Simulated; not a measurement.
# Pt: which structure is lowest, part 2 of 3

2 trial structures of Pt are relaxed, then compared.

DFT r2SCAN, scalar-relativistic, plane waves, PAW. The steps go on from the part before.

**4. The relaxation (candidate A)**

The COD entry's cell or inner coordinates are ideal or old and differ from later refinements, so a difference from it is no clean test against experiment.

The input, input.yaml:

```yaml
crystal:
  lattice:
    - [0.0, 1.969155682, 1.969155682]
    - [1.969155682, 0.0, 1.969155682]
    - [1.969155682, 1.969155682, 0.0]
  atoms:
    - { symbol: Pt, position: [0.0, 0.0, 0.0] }
basis:
  ecutwfc: 500
kpoints:
  mp_grid: { grid: [24, 24, 24] }
hamiltonian:
  xc: r2scan
scf:
  occupations: { method: gaussian, width: 0.1 }
output:
  forces: true
  stress: true
  eigenvalues: true
relax:
  adjacent_minimum: "off"
  f_tol: 0.01
  max_steps: 80
  cell: { stress_tol: 0.05 }
```

What it wrote:

```text
Warning: RAYON_NUM_THREADS=1 ignored (pool sized by the plan → 1); use --threads N
Engine: dft, x86_64-unknown-linux-gnu
Pseudopotentials: kind: paw
Pseudopotential: Pt, paw, valence charge 18, recommended cutoff 500 eV (meta_gga), Pt.paw
Functional definition: r2SCAN
  parameter k0 = 0.174
  parameter k1 = 0.065
  parameter a1 = 4.9479
  exchange = r2scan_x(k0 = k0, k1 = k1, a1 = a1)
  correlation = r2scan_c
Crystal: 1 atoms, lattice volume = 15.271 Å³
Basis set: ecut = 500 eV, 387 PW (Γ), exchange–correlation on 96×96×96 points (64 copies of the dense FFT grid, shifted against one another)
Bands: 13, of which v1, the nominal top of the filled ones, is band 9 counted from 1 (8 counted from 0)
Symmetry: 48 space group operations
Space group: Fm-3m (ITA 225), of the structure as read, at distance tolerance 2.5e-5 Å
k-points: 413 of 13824
Non-local potential: Pt, projectors of the file, l = 0: 3, l = 1: 2, l = 2: 2, l = 3: 1
PAW form: soft (Blöchl's): semilocal exchange-correlation on the pseudo side does not see the compensation charge
PAW frozen core: Pt, regenerated for the run's functional (the file was generated under x = pbe(κ = 0.804, μ = 0.2195149727645171), c = pbe(β = 0.06672455060314922))
PAW one-centre angular grid: Pt, 590 points (default); XC on 160 Gauss nodes
Initial density: superposition of atomic densities (neutral atoms: chi_scale 0, normalization atom), corrected by the library's trained network
Initial wavefunctions: pseudopotential atomic-orbital guess
Functional: x = r2scan, c = r2scan; τ floored in thin density (d = 2e-4 eV/Å³)
SCF iter   1: F=—  HF=-12536.786236 eV  |F-HF|=—  |Δ(HF+E_count)|=         —  Δρ=1.36e-2  dr2=2.13e-2  dr2_τ=1.13e-2  ethr=1.77e-3  ⟨swp⟩=5.0  Hψ=29241  notcnv=0
preconditioner: auto → none  [metal: Δε(μ)=0.003 eV  Ē_g=14.778 eV  σ=0.100 eV  W_gap=0.02  n_scr=8 (ndim 8)  ℏωp=30.0 eV  f_vac=0.000  D(μ)=2.10/eV (n_scr^D=26)  sad-step TF]
SCF iter   2: F=—  HF=-12536.790873 eV  |F-HF|=—  |Δ(HF+E_count)|=   4.64e-3  Δρ=6.57e-3  dr2=4.07e-3  dr2_τ=6.35e-4  ethr=1.18e-4  ⟨swp⟩=2.0  Hψ=9547  notcnv=0  defer=4
SCF iter   3: F=—  HF=-12536.791294 eV  |F-HF|=—  |Δ(HF+E_count)|=   4.20e-4  Δρ=1.20e-3  dr2=1.29e-4  dr2_τ=8.44e-6  ethr=2.26e-5  ⟨swp⟩=2.1  Hψ=7066  notcnv=0  defer=4
SCF iter   4: F=—  HF=-12536.791344 eV  |F-HF|=—  |Δ(HF+E_count)|=   4.98e-5  Δρ=2.11e-4  dr2=5.44e-6  dr2_τ=6.41e-7  ethr=7.15e-7  ⟨swp⟩=2.0  Hψ=7371  notcnv=0  defer=4
SCF iter   5: F=—  HF=-12536.791348 eV  |F-HF|=—  |Δ(HF+E_count)|=   4.62e-6  Δρ=3.88e-5  dr2=1.12e-7  dr2_τ=1.44e-8  ethr=3.02e-8  ⟨swp⟩=2.8  Hψ=9171  notcnv=0  defer=4
SCF iter   6: F=-12536.791348 eV  HF=-12536.791348 eV  |F-HF|=1.13e-8  |Δ(HF+E_count)|=   8.66e-8  Δρ=1.88e-5  dr2=2.67e-8  dr2_τ=2.35e-9  ethr=5.56e-10  ⟨swp⟩=4.7  Hψ=20028  notcnv=0
SCF 1 converged in 6 iterations: F = -12536.791348 eV  dr2 = 2.67e-8
relax step   1: F+E_penalty+E_count = -12536.79134827 eV  Δ(F+E_penalty+E_count) = +0.000e0 eV  max|allowed force component| = 0.000e0 eV/Å  Δτ_max = 0.0000 Å  P = +0.357 GPa  Ω = 15.271 Å³  (6 SCF iters, dr2 threshold 1.00e-7 eV, accepted)
Crystal: 1 atoms, lattice volume = 15.328 Å³
Initial density: handed on by an earlier stage of this run
Initial wavefunctions: those handed on with the density
iter 1 solved again at ethr=1.27e-7 eV; its pass at ethr=3.10e-3 eV (dr2=2.29e-5 eV) is discarded
SCF iter   1: F=—  HF=-12536.790783 eV  |F-HF|=—  |Δ(HF+E_count)|=         —  Δρ=4.31e-4  dr2=2.74e-5  dr2_τ=5.01e-4  ethr=1.27e-7  ⟨swp⟩=2.0  Hψ=34740  notcnv=0
preconditioner: auto → none  [metal: Δε(μ)=0.009 eV  Ē_g=14.694 eV  σ=0.100 eV  W_gap=0.05  n_scr=8 (ndim 8)  ℏωp=30.0 eV  f_vac=0.000  D(μ)=2.07/eV (n_scr^D=26)]
SCF iter   2: F=—  HF=-12536.791276 eV  |F-HF|=—  |Δ(HF+E_count)|=   4.93e-4  Δρ=3.49e-4  dr2=1.61e-5  dr2_τ=3.94e-6  ethr=1.27e-7  ⟨swp⟩=2.0  Hψ=8408  notcnv=0
SCF iter   3: F=—  HF=-12536.791271 eV  |F-HF|=—  |Δ(HF+E_count)|=   4.84e-6  Δρ=1.40e-4  dr2=2.02e-6  dr2_τ=2.92e-7  ethr=8.97e-8  ⟨swp⟩=2.3  Hψ=7647  notcnv=0
SCF iter   4: F=—  HF=-12536.791271 eV  |F-HF|=—  |Δ(HF+E_count)|=   1.30e-7  Δρ=6.36e-5  dr2=6.44e-7  dr2_τ=4.52e-8  ethr=1.12e-8  ⟨swp⟩=2.0  Hψ=8514  notcnv=0
SCF iter   5: F=—  HF=-12536.791271 eV  |F-HF|=—  |Δ(HF+E_count)|=   1.38e-7  Δρ=3.14e-5  dr2=1.57e-7  dr2_τ=5.42e-9  ethr=3.58e-9  ⟨swp⟩=1.5  Hψ=6223  notcnv=0
SCF iter   6: F=-12536.791271 eV  HF=-12536.791271 eV  |F-HF|=1.88e-8  |Δ(HF+E_count)|=   3.56e-8  Δρ=1.31e-5  dr2=2.71e-8  dr2_τ=1.28e-9  ethr=5.56e-10  ⟨swp⟩=4.0  Hψ=16250  notcnv=0
SCF 2 converged in 6 iterations: F = -12536.791271 eV  dr2 = 2.71e-8
relax step   2: F+E_penalty+E_count = -12536.79127051 eV  Δ(F+E_penalty+E_count) = +7.776e-5 eV  max|allowed force component| = 0.000e0 eV/Å  Δτ_max = 0.0000 Å  P = -0.648 GPa  Ω = 15.328 Å³  energy of the carried Pulay correction = -2.556e-5 eV  (6 SCF iters, dr2 threshold 1.00e-7 eV, rejected (line search))
Crystal: 1 atoms, lattice volume = 15.291 Å³
iter 1 solved again at ethr=4.92e-8 eV; its pass at ethr=3.10e-3 eV (dr2=8.86e-6 eV) is discarded
SCF iter   1: F=—  HF=-12536.791155 eV  |F-HF|=—  |Δ(HF+E_count)|=         —  Δρ=2.69e-4  dr2=1.04e-5  dr2_τ=2.09e-4  ethr=4.92e-8  ⟨swp⟩=2.0  Hψ=34761  notcnv=0
preconditioner: auto → none  [metal: Δε(μ)=0.009 eV  Ē_g=14.727 eV  σ=0.100 eV  W_gap=0.05  n_scr=8 (ndim 8)  ℏωp=30.0 eV  f_vac=0.000  D(μ)=2.06/eV (n_scr^D=26)]
SCF iter   2: F=—  HF=-12536.791364 eV  |F-HF|=—  |Δ(HF+E_count)|=   2.09e-4  Δρ=2.16e-4  dr2=6.22e-6  dr2_τ=1.50e-6  ethr=4.92e-8  ⟨swp⟩=2.0  Hψ=8425  notcnv=0
SCF iter   3: F=—  HF=-12536.791358 eV  |F-HF|=—  |Δ(HF+E_count)|=   5.61e-6  Δρ=8.78e-5  dr2=7.95e-7  dr2_τ=1.14e-7  ethr=3.45e-8  ⟨swp⟩=2.3  Hψ=7622  notcnv=0
SCF iter   4: F=—  HF=-12536.791361 eV  |F-HF|=—  |Δ(HF+E_count)|=   2.98e-6  Δρ=4.00e-5  dr2=2.51e-7  dr2_τ=1.74e-8  ethr=4.42e-9  ⟨swp⟩=2.0  Hψ=8508  notcnv=0
SCF iter   5: F=—  HF=-12536.791361 eV  |F-HF|=—  |Δ(HF+E_count)|=   5.37e-8  Δρ=1.92e-5  dr2=5.81e-8  dr2_τ=2.00e-9  ethr=1.40e-9  ⟨swp⟩=1.8  Hψ=6815  notcnv=0
SCF iter   6: F=—  HF=-12536.791361 eV  |F-HF|=—  |Δ(HF+E_count)|=   1.32e-8  Δρ=7.82e-6  dr2=9.61e-9  dr2_τ=4.45e-10  ethr=3.23e-10  ⟨swp⟩=2.0  Hψ=7285  notcnv=0
SCF iter   7: F=—  HF=-12536.791361 eV  |F-HF|=—  |Δ(HF+E_count)|=   2.23e-9  Δρ=3.46e-6  dr2=1.87e-9  dr2_τ=1.07e-10  ethr=5.34e-11  ⟨swp⟩=1.8  Hψ=6926  notcnv=0
SCF iter   8: F=—  HF=-12536.791361 eV  |F-HF|=—  |Δ(HF+E_count)|=  5.09e-10  Δρ=9.90e-7  dr2=1.53e-10  dr2_τ=9.06e-12  ethr=1.04e-11  ⟨swp⟩=2.4  Hψ=7545  notcnv=0
SCF iter   9: F=-12536.791361 eV  HF=-12536.791361 eV  |F-HF|=5.46e-12  |Δ(HF+E_count)|=  4.00e-11  Δρ=1.93e-7  dr2=5.72e-12  dr2_τ=3.48e-13  ethr=1.00e-12  ⟨swp⟩=3.9  Hψ=23876  notcnv=0
SCF 3 converged in 9 iterations: F = -12536.791361 eV  dr2 = 5.72e-12
relax step   3: F+E_penalty+E_count = -12536.79136137 eV  Δ(F+E_penalty+E_count) = -1.310e-5 eV  max|allowed force component| = 0.000e0 eV/Å  Δτ_max = 0.0000 Å  P = -0.002 GPa  Ω = 15.291 Å³  energy of the carried Pulay correction = -9.067e-6 eV  (9 SCF iters, accepted)
Initial wavefunctions: pseudopotential atomic-orbital guess (no wavefunctions were taken with the density)
iter 1 solved again at ethr=2.00e-9 eV; its pass at ethr=3.10e-3 eV (dr2=3.61e-7 eV) is discarded
SCF iter   1: F=—  HF=-12536.791373 eV  |F-HF|=—  |Δ(HF+E_count)|=         —  Δρ=4.67e-6  dr2=4.18e-10  dr2_τ=4.92e-9  ethr=2.00e-9  ⟨swp⟩=3.6  Hψ=46355  notcnv=0
preconditioner: auto → none  [metal: Δε(μ)=0.009 eV  Ē_g=14.725 eV  σ=0.100 eV  W_gap=0.05  n_scr=8 (ndim 8)  ℏωp=30.0 eV  f_vac=0.000  D(μ)=2.06/eV (n_scr^D=26)]
SCF iter   2: F=—  HF=-12536.791373 eV  |F-HF|=—  |Δ(HF+E_count)|=   2.30e-8  Δρ=2.22e-6  dr2=8.53e-11  dr2_τ=1.28e-10  ethr=2.32e-12  ⟨swp⟩=2.7  Hψ=9495  notcnv=0
SCF iter   3: F=-12536.791373 eV  HF=-12536.791373 eV  |F-HF|=7.28e-12  |Δ(HF+E_count)|=  1.36e-10  Δρ=2.26e-7  dr2=2.09e-12  dr2_τ=2.94e-12  ethr=1.00e-12  ⟨swp⟩=4.1  Hψ=24215  notcnv=0
SCF 4 converged in 3 iterations: F = -12536.791373 eV  dr2 = 2.09e-12
relax step   4: F+E_penalty+E_count = -12536.79137316 eV  Δ(F+E_penalty+E_count) = -1.179e-5 eV  max|allowed force component| = 0.000e0 eV/Å  Δτ_max = 0.0000 Å  P = -0.002 GPa  Ω = 15.291 Å³  stress off target by 1.51e-3 GPa  SCF on the basis re-selected at this cell (its energy is not comparable with the rows above)  (3 SCF iters)
basis re-selected at this cell: Δ(F+E_penalty+E_count) = -1.179e-5 eV, ΔP = +0.001 GPa vs the last step (what re-selecting the basis moved, of the pressure what is left beyond the Pulay correction that the steps carried, after the strain that the cell walked since its last selection, with what the two solves' SCF thresholds leave and, on support functions, any second-order correction that the steps lacked; it is no measure of the basis error at this ecutwfc). This SCF's stress stands 1.51e-3 GPa from its target on what of the cell is left free (relax.cell.stress_tol is 5.00e-2 GPa) and its largest allowed force component is 0.00e0 eV/Å (relax.f_tol is 1.00e-2 eV/Å): within both
SCF converged after 3 iterations
Free energy (F): -12536.791373 eV
Harris-Foulkes:  -12536.791373 eV  (|F-HF|=7.28e-12)
Internal energy: -12536.781082 eV  (E = F + TS)
E sigma→0 (E₀):  -12536.786228 eV
Entropy (-TS):   -0.010291 eV (-10.291 meV/atom)
Fermi energy:    22.689532 eV
--- Per-component energies (eV) ---
  E_band       = -153.568529
  E_kinetic    = 637.887377
  E_local      = -1483.990293  (includes V_loc(G=0)·N_el)
  E_nonlocal   = 202.024983
  E_hartree    = 552.116588
  E_xc         = -250.199105
  E_vxc        = -337.649380  (∫ρ·V_xc dr)
  E_paw        = -9479.869245  (= ΣΔE_a)
  E_vpaw       = -297.642655  (= ΣTr[D̂ρ^β])
  E_aug_tail   = 0.000152  (compensation charges beyond the density's cutoff)
  E_vtau       = 21.568056  (kinetic-family band-sum trace: ∫τ·v_τ [+ j·A + Jᵃ·Aᵃ] dr)
  E_ewald      = -2714.520044
  E_core_change = -0.231494  (= ΣΔE_core)
  E_smearing   = -0.010291  (= −TS)
  E_closure    = -0.000000  (closes the sum)
  Σ components = -12536.791373   (vs F -12536.791373, Δ=0.00e0)
--- Forces (eV/Å), atoms counted from 1 ---
  atom   1  Pt    -0.00000000     0.00000000     0.00000000
  max |Σ_I F_I| component: 5.92e-31 eV/Å
--- Stress (GPa, compression-positive) ---
       -0.001510      -0.000000      -0.000000
       -0.000000      -0.001510      -0.000000
       -0.000000      -0.000000      -0.001510
  P = ⅓ Tr σ = -0.0015 GPa (-0.015 kbar)
--- Band table (eV; the first three rows and the last of 413) ---
  k-point 0: bands = ["-77.8015", "-31.1839", "-31.1839", "-31.1839", "12.3896", "18.8689", "18.8689", "18.8689", "20.9839", "20.9839", "38.0892", "43.1727", "43.1727"]
  k-point 1: bands = ["-77.8009", "-31.1924", "-31.1851", "-31.1851", "12.4622", "18.8368", "18.8980", "18.8980", "20.9678", "20.9678", "38.1996", "42.7845", "43.2803"]
  k-point 2: bands = ["-77.7992", "-31.2171", "-31.1887", "-31.1887", "12.6763", "18.7484", "18.9790", "18.9790", "20.9273", "20.9273", "38.5139", "41.8594", "43.5975"]
  k-point 412: bands = ["-77.7544", "-31.5063", "-31.5063", "-31.3704", "16.9993", "18.1036", "18.1036", "20.6421", "23.2184", "30.1649", "31.3524", "31.3524", "35.2862"]
--- Relaxed structure (3 steps of the walk, 2 accepted, 1 SCFs on fresh bases) ---
  F+E_penalty+E_count = -12536.79137316 eV   max|allowed force component| = 0.000e0 eV/Å   (the final SCF, on the basis selected at the relaxed cell)
  cell:  # Å, volume = 15.2911 Å³
    - [-4.6176809048116276e-35, 1.970017305350334, 1.970017305350334]
    - [1.970017305350334, 9.394592185651247e-35, 1.970017305350334]
    - [1.970017305350334, 1.970017305350334, 2.675070317270185e-34]
  atoms:
    - { symbol: Pt, position: [0.0, 0.0, 0.0] }
```

It took 30 s on 1 thread of an x86-64 CPU, shared host; peak memory 0.6 GiB.

The steps of the relaxation:

| step | energy from step 1 (eV/cell) | largest force component (eV/Å) | pressure (GPa) | volume (Å³) |
| --- | --- | --- | --- | --- |
| 1 | 0.0000 | 0.0000 | 0.36 | 15.27 |
| 2 | 0.0001 | 0.0000 | -0.65 | 15.33 |
| 3 | 0.0000 | 0.0000 | 0.00 | 15.29 |
| 4 | 0.0000 | 0.0000 | 0.00 | 15.29 |

Step 1 is the start. Step 4 repeats the geometry before it on a plane-wave basis chosen anew for that cell, so its energy need not be comparable with the rows above.

Lengths and angles in the start's conventional setting:

|  | before | after | change |
| --- | --- | --- | --- |
| a (Å) | 3.938 | 3.940 | 0.0 % |
| b (Å) | 3.938 | 3.940 | 0.0 % |
| c (Å) | 3.938 | 3.940 | 0.0 % |
| volume (Å³/atom) | 15.27 | 15.29 | +0.1 % |
| shortest distance (Å) | 2.785 | 2.786 | 0.0 % |
| space group (0.01 Å) | Fm-3m | Fm-3m | same |

The run keeps the 48 symmetry operations of the start, so it could not have lowered the symmetry.

**5. Candidate B: structure listed in a database for this formula (P6_3/mmc, No. 194)**

The structure is hexagonal, space group P6_3/mmc (No. 194). Conventional cell: a = 2.761 Å, b = 2.761 Å, c = 4.792 Å, α = 90.00°, β = 90.00°, γ = 120.00°. Pt (site symmetry -6m2) is surrounded by 12 Pt at 2.76 to 2.88 Å.

```
Pt
1.0
     2.76067    0.00000    0.00000
    -1.38033    2.39081    0.00000
     0.00000    0.00000    4.79213
Pt
2
Direct
  0.66667 0.33333 0.75000
  0.33333 0.66667 0.25000
```

**6. Probe: one point at the start (candidate B)**

The input, input.yaml:

```yaml
crystal:
  lattice:
    - [2.7606656158, 0.0, 0.0]
    - [-1.3803328079, 2.3908065546, 0.0]
    - [0.0, 0.0, 4.792134]
  atoms:
    - { symbol: Pt, position: [0.66666667, 0.33333333, 0.75] }
    - { symbol: Pt, position: [0.33333333, 0.66666667, 0.25] }
basis:
  ecutwfc: 500
kpoints:
  mp_grid: { grid: [9, 9, 4] }
hamiltonian:
  xc: r2scan
scf:
  occupations: { method: gaussian, width: 0.1 }
  lower_state_search: "off"
output:
  forces: true
  stress: true
  eigenvalues: true
```

What it wrote (excerpt; [...] marks lines left out):

```text
[...]
SCF converged after 6 iterations
Free energy (F): -25073.437572 eV
[...]
E sigma→0 (E₀):  -25073.426082 eV
Entropy (-TS):   -0.022981 eV (-11.490 meV/atom)
Fermi energy:    21.659587 eV
[...]
--- Forces (eV/Å), atoms counted from 1 ---
  atom   1  Pt    -0.00000000     0.00000000    -0.00000000
  atom   2  Pt    -0.00000000    -0.00000000     0.00000000
[...]
--- Stress (GPa, compression-positive) ---
       -7.211759      -0.000000      -0.000000
        0.000000      -7.211759      -0.000000
       -0.000000      -0.000000      -4.793604
  P = ⅓ Tr σ = -6.4057 GPa (-64.057 kbar)
--- Band table (eV; the first three rows and the last of 36) ---
  k-point 0: bands = ["-78.6743", "-78.6526", "-32.3748", "-32.1466", "-32.1466", "-32.1036", "-32.1036", "-32.0222", "11.7586", "14.4076", "17.6169", "18.1382", "18.1382", "18.5092", "18.5092", "19.7517", "19.7517", "21.1650", "21.3837", "21.3837", "26.6044", "37.6251"]
[...]
```

Run time: 2.4 s. Hardware: 1 thread of an x86-64 CPU, shared host; peak memory 0.51 GiB.

The probe gives pressure -6.4 GPa, largest force 0.00 eV/Å, gap on this mesh none (metal). With stress or forces this large, a rough relaxation on a coarse mesh goes ahead of the careful one.

(Continued in part 3 of 3.)
